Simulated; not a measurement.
# Y2C: lattice vibrations and screening

The task, for Y2C: relax the cell, relax to small forces and stress, get the zone-centre modes and read the electric field gradients at the nuclei.

Program: an electronic-structure code. Level of theory: DFT PBEsol, scalar-relativistic, plane waves, PAW. These are calculated values, not measurements.

## (1) Starting point

Symmetry: R-3m, No. 166, trigonal system. The conventional cell has a = 3.625 Å, b = 3.625 Å, c = 17.964 Å, α = 90.00°, β = 90.00°, γ = 120.00°. Y (site symmetry 3m) has 3 C at 2.49 Å as nearest neighbours. C (site symmetry -3m) has 6 Y at 2.49 Å as nearest neighbours.

Coordinates:

```cif
data_structure
_symmetry_space_group_name_H-M 'R-3m:H'
_symmetry_Int_Tables_number 166
_cell_length_a 3.6248
_cell_length_b 3.6248
_cell_length_c 17.9640
_cell_angle_alpha 90.000
_cell_angle_beta 90.000
_cell_angle_gamma 120.000
_cell_volume 204.41
loop_
_atom_site_label
_atom_site_type_symbol
_atom_site_symmetry_multiplicity
_atom_site_Wyckoff_symbol
_atom_site_fract_x
_atom_site_fract_y
_atom_site_fract_z
_atom_site_occupancy
Y1 Y 6 c 0.33333 0.66667 0.92460 1
C1 C 3 a 0.00000 0.00000 0.00000 1
```

Source of the structure: the Crystallography Open Database.

## (2) Probe: one point at the start

input.yaml reads:

```yaml
crystal:
  lattice:
    - [1.812415, 1.0463982881, 5.988]
    - [-1.812415, 1.0463982881, 5.988]
    - [0.0, -2.0927965763, 5.988]
  atoms:
    - { symbol: "Y", position: [0.25793, 0.25793, 0.25793] }
    - { symbol: "Y", position: [0.74207, 0.74207, 0.74207] }
    - { symbol: C, position: [0.0, 0.0, 0.0] }
basis:
  ecutwfc: 420
kpoints:
  mp_grid: { grid: [6, 6, 6] }
hamiltonian:
  xc: pbesol
scf:
  occupations: { method: gaussian, width: 0.1 }
output:
  forces: true
  stress: true
  eigenvalues: true
```

The run is started by

```
$ dft run input.yaml --threads 1 --pin off --max-ram 2560MiB --backend cpu --events-out ev --progress --plain --runs-dir out
```

What it wrote (excerpt; [...] marks lines left out):

```text
Warning: RAYON_NUM_THREADS=1 ignored (pool sized by the plan → 1); use --threads N
[...]
Pseudopotentials: kind: paw
Pseudopotential: Y, paw, valence charge 11, recommended cutoff 420 eV (normal), Y.paw
Pseudopotential: C, paw, valence charge 4, recommended cutoff 420 eV (normal), C.paw
Functional definition: PBEsol
[...]
Crystal: 3 atoms, lattice volume = 68.138 Å³
Basis set: ecut = 420 eV, 1299 PW (Γ), FFT grids on a1−a3, a2−a3, a3, exchange–correlation on 50×50×90 points (8 copies of the dense FFT grid, shifted against one another)
Bands: 17, of which v1, the nominal top of the filled ones, is band 13 counted from 1 (12 counted from 0)
Symmetry: 12 space group operations
[...]
Free energy (F): -7837.785525 eV
[...]
E sigma→0 (E₀):  -7837.777894 eV
Entropy (-TS):   -0.015263 eV (-5.088 meV/atom)
Fermi energy:    9.566114 eV
[...]
--- Forces (eV/Å), atoms counted from 1 ---
  atom   1  Y      0.00000000    -0.00000000     0.48730702
  atom   2  Y      0.00000000     0.00000000    -0.48730702
  atom   3  C      0.00000000     0.00000000     0.00000000
[...]
--- Stress (GPa, compression-positive) ---
       -3.395721       0.000000       0.000000
        0.000000      -3.395721      -0.000000
        0.000000      -0.000000      -1.135001
  P = ⅓ Tr σ = -2.6421 GPa (-26.421 kbar)
--- Band table (eV; the first three rows and the last of 32) ---
  k-point 0: bands = ["-32.3268", "-32.2529", "-12.7207", "-12.1872", "-12.1872", "-12.1130", "-12.1130", "-12.0934", "0.4527", "6.2540", "7.6974", "8.3076", "8.3076", "11.6737", "11.6737", "11.8289", "13.5155"]
[...]
```

Run time: 2.4 s. Hardware: 1 thread of an x86-64 CPU, shared host; peak memory 0.38 GiB.

Read-out: pressure -2.6 GPa, largest force 0.49 eV/Å, gap on this mesh none (metal). By this gap the next run takes a mesh of 15×15×15.

(Continued in part 2 of 4.)
